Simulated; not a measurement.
# GeHO (doublet): wave-function methods side by side at angle O2–Ge1–H3 = 180.0°, cc-pVDZ, part 2 of 2

Gaussian basis; cc-pVDZ, core rule «outside noble gas», up to 15 orbitals frozen. Earlier steps stand in the parts before.

## 11. CASSCF and MRCISD+Q, 11 electrons in 9 orbitals

in.yaml

```yaml
crystal:
  periodic: [false, false, false]
  atoms:
    - {symbol: Ge, position_ang: [0.000000, 0.000000, -0.017513]}
    - {symbol: O, position_ang: [0.000000, 0.000000, 1.633899]}
    - {symbol: H, position_ang: [0.000000, 0.000000, -1.616387]}
basis:
  gaussian: {orbitals: cc-pVDZ}
magnetization: {spin_polarized: false, initial_magnetization: 1}
correlation: {method: fic_mrcisd_q, electrons: outside_noble_gas, active_space: {window: {electrons: 11, orbitals: 9}, shells: [{species: Ge, l: s, shell: 4}, {species: Ge, l: p, shell: 4}, {species: H, l: s, shell: 1}, {species: O, l: s, shell: 2}, {species: O, l: p, shell: 2}]}}
```

Launch:

```sh
$ dft run in.yaml --threads 1 --pin off --events-out ev --progress --plain --max-ram 2393MiB
```

The program printed, cut to the lines that bear on the results:

```text
Functional definition: HF
  name "HF"
  cite "Fock, Z. Phys. 61, 126 (1930) doi:10.1007/BF01340294"
  parent pbe
[...]
843 factors; integrals over basis functions are off by at most 1.1e-7 eV
[...]
mean field -58521.54015341 eV, -2150.6269333133 hartree, gradient 5.6e-6 eV, S^2 0.750000; 11 other end points of the search recorded, 0 dependent functions left out
reference -58521.54015341 eV, -2150.6269333133 hartree; 21, 20 occupied and 25, 26 virtual orbitals, 843 factors
state -58525.44924642 eV, -2150.7705898315 hartree
contracted CI cycle   1: correlation 0.00000000 eV, 0.0000000000 hartree, residual 2.19e1 eV
contracted CI cycle   2: correlation -4.38765040 eV, -0.1612431782 hartree, residual 4.14e0 eV
contracted CI cycle   3: correlation -4.57138055 eV, -0.1679951367 hartree, residual 1.01e0 eV
contracted CI cycle   4: correlation -4.58355557 eV, -0.1684425603 hartree, residual 2.83e-1 eV
contracted CI cycle   5: correlation -4.58446921 eV, -0.1684761362 hartree, residual 6.87e-2 eV
contracted CI cycle   6: correlation -4.58452383 eV, -0.1684781434 hartree, residual 1.93e-2 eV
contracted CI cycle   7: correlation -4.58452822 eV, -0.1684783045 hartree, residual 6.03e-3 eV
contracted CI cycle   8: correlation -4.58452866 eV, -0.1684783208 hartree, residual 1.79e-3 eV
contracted CI cycle   9: correlation -4.58452870 eV, -0.1684783223 hartree, residual 5.92e-4 eV
state -58525.44924642 eV, -2150.7705898315 hartree; corrected -58530.31759162 eV, -2150.9494982180 hartree
Total energy: -58530.31759162 eV, -2150.9494982180 hartree
Checks for a lower state left out: starts, orbital_swaps
```

It took 12 s on 1 thread of Intel Xeon Platinum 8259CL at 2.50GHz, shared host; peak memory 0.36 GiB.

From the report: 2,640 determinants; active occupations 2.00, 1.99, 1.97, 1.93, 1.93, 1.01, 0.07, 0.07, 0.03.

## 12. CASSCF and NEVPT2, 11 electrons in 9 orbitals

in.yaml

```yaml
crystal:
  periodic: [false, false, false]
  atoms:
    - {symbol: Ge, position_ang: [0.000000, 0.000000, -0.017513]}
    - {symbol: O, position_ang: [0.000000, 0.000000, 1.633899]}
    - {symbol: H, position_ang: [0.000000, 0.000000, -1.616387]}
basis:
  gaussian: {orbitals: cc-pVDZ}
magnetization: {spin_polarized: false, initial_magnetization: 1}
correlation: {method: sc_nevpt2, electrons: outside_noble_gas, active_space: {window: {electrons: 11, orbitals: 9}, shells: [{species: Ge, l: s, shell: 4}, {species: Ge, l: p, shell: 4}, {species: H, l: s, shell: 1}, {species: O, l: s, shell: 2}, {species: O, l: p, shell: 2}]}}
```

Same command.

The program printed, cut to the lines that bear on the results:

```text
Functional definition: HF
  name "HF"
  cite "Fock, Z. Phys. 61, 126 (1930) doi:10.1007/BF01340294"
  parent pbe
[...]
843 factors; integrals over basis functions are off by at most 1.1e-7 eV
[...]
mean field -58521.54015341 eV, -2150.6269333133 hartree, gradient 5.6e-6 eV, S^2 0.750000; 11 other end points of the search recorded, 0 dependent functions left out
reference -58521.54015341 eV, -2150.6269333133 hartree; 21, 20 occupied and 25, 26 virtual orbitals, 843 factors
state -58525.44924642 eV, -2150.7705898315 hartree
state -58525.44924642 eV, -2150.7705898315 hartree; corrected -58529.31223633 eV, -2150.9125520923 hartree
Total energy: -58529.31223633 eV, -2150.9125520923 hartree
Checks for a lower state left out: starts, orbital_swaps
```

Wall time 10 s (1 thread of Intel Xeon Platinum 8259CL at 2.50GHz, shared host).

From the report: 2,640 determinants; active occupations 2.00, 1.99, 1.97, 1.93, 1.93, 1.01, 0.07, 0.07, 0.03.

## 13. How many determinants matter

Natural occupations of the CASSCF valence state about the gap (report; correlated orbitals 2 to 9): 1.994, 1.965, 1.933, 1.933, 1.008, 0.071, 0.071, 0.028. The count of effectively unpaired electrons, Σ n²(2 − n)², is 1.08; a single determinant of this spin has 1.

## 14. All levels against the top one

No level here is safe as a reference; RCCSDT(Q) serves as a yardstick only. Rows without a time come out of other runs: HF, MP2 and CCSD of CCSD(T), CCSDT of CCSDT(Q), CASSCF and MRCISD of the multireference runs.

Differences are taken before rounding.

| method | energy from the lowest RHF (meV) | from RCCSDT(Q) (meV) | time |
| --- | --- | --- | --- |
| RHF | 0.0 | +8823.9 |  |
| UHF | -364.0 | +8459.9 | 6.5 s |
| RMP2 | -8398.6 | +425.3 |  |
| UMP2 | -7795.6 | +1028.3 |  |
| RCCSD | -8318.2 | +505.7 |  |
| UCCSD | -8321.0 | +503.0 |  |
| RCCSD(T) | -8773.8 | +50.1 | 18 s |
| UCCSD(T) | -8688.3 | +135.6 | 42 s |
| BCCD(T) | -8775.6 | +48.3 | 20 s |
| RCCSDT | -8794.5 | +29.4 |  |
| UCCSDT | -8798.3 | +25.6 |  |
| RCCSDT(Q) | -8823.9 | 0 | 37 s |
| UCCSDT(Q) | -8882.4 | -58.5 | 63 s |
| CASSCF pair | -889.0 | +7934.9 |  |
| NEVPT2 pair | -7817.2 | +1006.7 | 12 s |
| MRCISD pair | -7601.9 | +1222.0 |  |
| MRCISD+Q pair | -8354.4 | +469.5 | 12 s |
| CASSCF valence | -3909.3 | +4914.6 |  |
| NEVPT2 valence | -7772.3 | +1051.6 | 10 s |
| MRCISD valence | -8493.8 | +330.1 |  |
| MRCISD+Q valence | -8777.6 | +46.3 | 12 s |

Among the levels timed on like hardware and quicker than the yardstick, those that no quicker one beats, quickest first: UHF (6.5 s, +8459.9 meV); NEVPT2 valence (10 s, +1051.6 meV); MRCISD+Q valence (12 s, +46.3 meV).

Not comparable, so not listed: CISD (they don't share determinant, frozen orbitals or solution with the rows shown, or repeat one).


## 15. What came out

The summary covers parts 1 to 2.

```
                      quantity        value
RCCSDT(Q) below the RHF energy   -8.8239 eV
           RMP2 from RCCSDT(Q)   +425.3 meV
           UMP2 from RCCSDT(Q)  +1028.3 meV
          RCCSD from RCCSDT(Q)   +505.7 meV
       RCCSD(T) from RCCSDT(Q)    +50.1 meV
       UCCSD(T) from RCCSDT(Q)   +135.6 meV
      UCCSDT(Q) from RCCSDT(Q)    -58.5 meV
    NEVPT2 pair from RCCSDT(Q)  +1006.7 meV
  MRCISD+Q pair from RCCSDT(Q)   +469.5 meV
 NEVPT2 valence from RCCSDT(Q)  +1051.6 meV
                 T1 diagnostic        0.044
effectively unpaired electrons         1.08
```

**Reading.** RCCSD(T) misses by +50.1 meV, 0.6 % of the correlation energy. CCSD(T) misses by +50.1 meV on the restricted determinant and by +135.6 meV on the unrestricted one; the two need not hold the same state or core. The occupations are near whole numbers, but T1 = 0.044 shows that the orbitals relax strongly. Coupled cluster took another determinant than the lowest Hartree-Fock one. Warnings: spin contamination; coupled cluster took another determinant than the lowest.
